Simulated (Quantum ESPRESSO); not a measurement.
# NbAu2 under changes of volume

One of the cells (16.687 Å³/atom); the others are scaled copies at fixed shape and fractional positions:

```
CELL_PARAMETERS angstrom
4.61000 0.00000 0.00000
-2.30500 3.99238 0.00000
0.00000 0.00000 2.72000
ATOMIC_POSITIONS crystal
Au 0.66667 0.33333 0.50000
Au 0.33333 0.66667 0.50000
Nb 0.00000 0.00000 0.00000
```

* Program: Quantum ESPRESSO 7.5
* Functional: r2SCAN
* Potentials or basis: SG15 PBE 1.2
* Cutoff: 952 eV
* Density cutoff: 3810 eV
* k mesh: 4 × 4 × 6
* Occupations: fermi-dirac, width 0.05 eV
* Spin: no spin polarisation

```csv
volume (Å³/atom),energy over the lowest point (meV/atom),pressure (GPa)
15.686,87.20,21.5
16.020,48.55,15.3
16.353,22.01,9.8
16.687,6.22,5.0
17.021,0.00,0.7
17.355,?,?
17.688,12.03,-6.6
```

Problem. What does the run at 17.355 Å³/atom give?

Solution. Energy over the lowest point 2.26 meV/atom; pressure -3.2 GPa.

Worked out: A Birch-Murnaghan fit of order 3 (a polynomial in V^(-2/3)) to the other rows has its minimum at 17.09 Å³/atom with B0 = V·E''(V) = 203 GPa and B' = 5.1 at fixed shape and positions, which overstates the stiffness. It gives 2.25 meV/atom at 17.355 Å³/atom, against the run's 2.26, and -dE/dV = -3.0 GPa, against -3.2.

Energies are extrapolated to zero smearing.

Caveats: all runs use coarse meshes; the potentials were made for another functional, which shifts forces and pressure.

Cost: 7 timed runs behind this (r2SCAN single point; inputs of 3 atoms) took 2.3 to 2.5 min of wall time each (median 2.4 min), on 2 MPI ranks of Arm Neoverse V2. Launch command: `OMP_NUM_THREADS=1 mpirun -n 2 pw.x -nk 2 -in pw.in > pw.out`. The hosts were shared with other jobs.
